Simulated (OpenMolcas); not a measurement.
# Mn⁴⁺ among point charges: CASSCF and CASPT2 levels and susceptibility, part 2 of 2

Aim: the splitting of the states of Mn⁴⁺ in the field of 6 point charges, its lowest levels with spin-orbit coupling and its magnetic susceptibility.

OpenMolcas 26.06; ANO-RCC-VDZP, DKH2, active space 3 electrons in 5 orbitals (3d), orbitals: per spin and parity. Surroundings: 6 point charges of -2 e arranged as an octahedron (Oh), 2.29 Å from the ion.

### Step 6. CASPT2: IPEA 0.25, imaginary shift 0.1 (closed shells correlated: 3s 3p)

The input, a.inp:

```
>>> COPY JOB001 $Project.JobIph
&CASPT2
Multistate=10 1 2 3 4 5 6 7 8 9 10
NoMult
Frozen=2 3
IPEA=0.25
Imaginary=0.1
MaxIter=60
WThr=0.0 0.3 0.05
PrWF=0.5
NoMix
>>> COPY JOB002 $Project.JobIph
&CASPT2
Multistate=40 1 2 3 4 5 6 7 8 9 10 11 12 13 14 15 16 17 18 19 20 21 22
23 24 25 26 27 28 29 30 31 32 33 34 35 36 37 38 39 40
NoMult
Frozen=2 3
IPEA=0.25
Imaginary=0.1
MaxIter=60
WThr=0.0 0.3 0.05
PrWF=0.5
NoMix
```

The program printed:

```text
Orbital specifications:
      -----------------------

      Symmetry species                           1   2
                                                ag  au
      Frozen orbitals                            2   3
      Inactive orbitals                          1   3
      Active orbitals                            5   0
      Secondary orbitals                         7  13
      Deleted orbitals                           0   0
      Number of basis functions                 15  19
Type of calculation                        SS-CASPT2
      Fock operator                              state-specific
      IPEA shift                                 0.25
      Real shift                                 0.00
      Imaginary shift                            0.10
      The input orbitals will be transformed to quasi-canonical
Reference energy:       -1164.6523159833
      E2 (Non-variational):      -0.2271575020
      Shift correction:          -0.0000518372
      E2 (Variational):          -0.2272093392
      Total energy:           -1164.8795253224
      Residual norm:              0.0000001323
      Reference weight:           0.96805
      Contributions to the CASPT2 correlation energy
      Active & Virtual Only:         -0.0114546644
      One Inactive Excited:          -0.0993381579
      Two Inactive Excited:          -0.1163646797
Reference energy:       -1164.6463517115
      E2 (Non-variational):      -0.2294785095
      Shift correction:          -0.0000542439
      E2 (Variational):          -0.2295327534
      Total energy:           -1164.8758844649
      Residual norm:              0.0000002073
      Reference weight:           0.96728
      Contributions to the CASPT2 correlation energy
      Active & Virtual Only:         -0.0117952199
      One Inactive Excited:          -0.1003825832
      Two Inactive Excited:          -0.1173007064
::    CASPT2 Root  1     Total energy:  -1164.87952532
::    CASPT2 Root  2     Total energy:  -1164.87588446
::    CASPT2 Root  3     Total energy:  -1164.87428010
::    CASPT2 Root  4     Total energy:  -1164.87523515
::    CASPT2 Root  5     Total energy:  -1164.87042397
::    CASPT2 Root  6     Total energy:  -1164.87046759
::    CASPT2 Root  7     Total energy:  -1164.87112020
::    CASPT2 Root  8     Total energy:  -1164.79690491
::    CASPT2 Root  9     Total energy:  -1164.79688687
::    CASPT2 Root 10     Total energy:  -1164.79699421
Orbital specifications:
      -----------------------

      Symmetry species                           1   2
                                                ag  au
      Frozen orbitals                            2   3
      Inactive orbitals                          1   3
      Active orbitals                            5   0
      Secondary orbitals                         7  13
      Deleted orbitals                           0   0
      Number of basis functions                 15  19
Type of calculation                        SS-CASPT2
      Fock operator                              state-specific
      IPEA shift                                 0.25
      Real shift                                 0.00
      Imaginary shift                            0.10
      The input orbitals will be transformed to quasi-canonical
Reference energy:       -1164.5541168234
      E2 (Non-variational):      -0.2381606638
      Shift correction:          -0.0000619140
      E2 (Variational):          -0.2382225777
      Total energy:           -1164.7923394012
      Residual norm:              0.0000001013
      Reference weight:           0.96510
      Contributions to the CASPT2 correlation energy
      Active & Virtual Only:         -0.0137051102
      One Inactive Excited:          -0.1050824645
      Two Inactive Excited:          -0.1193730891
Reference energy:       -1164.5541168234
      E2 (Non-variational):      -0.2380232112
      Shift correction:          -0.0000618178
      E2 (Variational):          -0.2380850290
      Total energy:           -1164.7922018524
      Residual norm:              0.0000001000
      Reference weight:           0.96514
      Contributions to the CASPT2 correlation energy
      Active & Virtual Only:         -0.0137086759
      One Inactive Excited:          -0.1049433146
      Two Inactive Excited:          -0.1193712208
::    CASPT2 Root  1     Total energy:  -1164.79233940
::    CASPT2 Root  2     Total energy:  -1164.79220185
::    CASPT2 Root  3     Total energy:  -1164.79207879
::    CASPT2 Root  4     Total energy:  -1164.79205574
::    CASPT2 Root  5     Total energy:  -1164.79217208
::    CASPT2 Root  6     Total energy:  -1164.79253303
::    CASPT2 Root  7     Total energy:  -1164.78957959
::    CASPT2 Root  8     Total energy:  -1164.78957071
::    CASPT2 Root  9     Total energy:  -1164.78956075
::    CASPT2 Root 10     Total energy:  -1164.76334263
::    CASPT2 Root 11     Total energy:  -1164.76339108
::    CASPT2 Root 12     Total energy:  -1164.76340418
::    CASPT2 Root 13     Total energy:  -1164.75871834
::    CASPT2 Root 14     Total energy:  -1164.75876596
::    CASPT2 Root 15     Total energy:  -1164.75882706
::    CASPT2 Root 16     Total energy:  -1164.75572045
::    CASPT2 Root 17     Total energy:  -1164.75547977
::    CASPT2 Root 18     Total energy:  -1164.75467902
::    CASPT2 Root 19     Total energy:  -1164.75448760
::    CASPT2 Root 20     Total energy:  -1164.75441472
::    CASPT2 Root 21     Total energy:  -1164.75743291
::    CASPT2 Root 22     Total energy:  -1164.75711157
::    CASPT2 Root 23     Total energy:  -1164.75713541
::    CASPT2 Root 24     Total energy:  -1164.75841528
::    CASPT2 Root 25     Total energy:  -1164.75837156
::    CASPT2 Root 26     Total energy:  -1164.75824431
::    CASPT2 Root 27     Total energy:  -1164.75507361
::    CASPT2 Root 28     Total energy:  -1164.75505032
::    CASPT2 Root 29     Total energy:  -1164.68375916
::    CASPT2 Root 30     Total energy:  -1164.68208087
```

This run took 2.2 s in all on 1 thread, shared host.

SS-CASPT2: lowest energy less the reference's lowest, -0.2272 hartree; reference weights 0.960 to 0.968.

Spin-free states, with their symmetry labels:

```csv
state,degeneracy,E (cm-1),free-ion L (%)
4A2,1,0,F (100)
4T2,3,964,F (100)
4T1,3,1943,F (100)
4T1,3,18128,P (100)
2A1,1,19093,G (100)
2E,2,19150,G (96)
2T1,3,19187,G (97)
2T2,3,19743,G (99)
2T1,3,25491,H (59)
2T2,3,26503,H (93)
2T2,3,26596,D (93)
2T1,3,26841,H (53)
2E,2,27198,H (90)
2E,2,27317,D (90)
2T1,3,27434,H (86)
2A2,1,42966,F (100)
2T2,3,43315,F (100)
2T1,3,43549,F (100)
2E,2,66993,D (100)
2T2,3,67487,D (100)
```

With spin-orbit coupling:

```csv
E (cm-1),Degeneracy,Label,2S+1,g
0,4,Γ8,4,
1000,4,Γ8,4,
1020,2,Γ7,4,1.60 1.60 1.60
1310,4,Γ8,4,
1330,2,Γ6,4,2.87 2.87 2.87
1980,2,Γ7,4,0.40 0.40 0.40
2250,4,Γ8,4,
2600,4,Γ8,4,
2800,2,Γ6,4,4.87 4.87 4.87
18040,2,Γ6,4,2.66 2.66 2.66
18200,4,Γ8,4,
18630,4,Γ8,4,
18630,2,Γ7,4,2.67 2.67 2.67
19110,2,Γ6,2,1.67 1.67 1.67
19170,4,Γ8,2,
19710,4,Γ8,2,
19740,2,Γ7,2,2.64 2.64 2.64
19770,2,Γ6,2,3.67 3.67 3.67
20170,4,Γ8,2,
25520,2,Γ6,2,2.21 2.21 2.21
25690,4,Γ8,2,
26560,4,Γ8,2,
26740,4,Γ8,2,
26930,2,Γ6,2,1.39 1.39 1.39
```

Powder χT (cm³ K/mol): 0.47 at 2 K, 0.47 at 5 K, 0.48 at 10 K, 0.49 at 20 K, 0.54 at 50 K, 0.61 at 100 K, 0.68 at 150 K, 0.75 at 200 K, 0.83 at 250 K, 0.90 at 300 K.

### Step 7. The methods side by side

A. CASSCF
B. SS-CASPT2, IPEA 0.25, imaginary shift 0.1 (closed shells correlated: 3s 3p)

```csv
method,ground state,first state of that spin (cm-1),first gap with spin-orbit (cm-1),χT at 300 K
A,4A2,4T2 1309,1286.7,1.03
B,4A2,4T2 964,1002.5,0.90
```

### Step 8. Summary of results

The summary covers parts 1 to 2.

| quantity | value |
| --- | --- |
| method | SS-CASPT2, IPEA 0.25, imaginary shift 0.1 (closed shells correlated: 3s 3p) |
| spin-free ground state | 4A2, 1-fold in its orbital part |
| first state of the same spin within the active space | 4T2 at 964 cm⁻¹ |
| lowest level | 4-fold Γ8 |
| next level | 1002.5 cm⁻¹ |
| χT at 300 K | 0.90 cm³ K/mol |
| effective moment at 300 K | 2.68 μB |

Cost by method:

```csv
method,time of its own steps,time with the reference
A. CASSCF,6.8 s,6.8 s
"B. SS-CASPT2, IPEA 0.25, imaginary shift 0.1, +3s 3p",2.2 s,9 s
```

Times are of one thread on a shared host.

In words: The spin-free ground state (4A2) comes to 100 % from free-ion F terms and keeps the highest spin of the shell. χT at 300 K is 0.90, against 1.88 cm³ K/mol for the spin alone, so spin-orbit coupling lowers it. CASPT2 does not keep the components of a term degenerate, and the means are used. The field of point charges can differ much from that of real complexes. Point charges carry no covalency, so the field is a model and not that of real ligands.
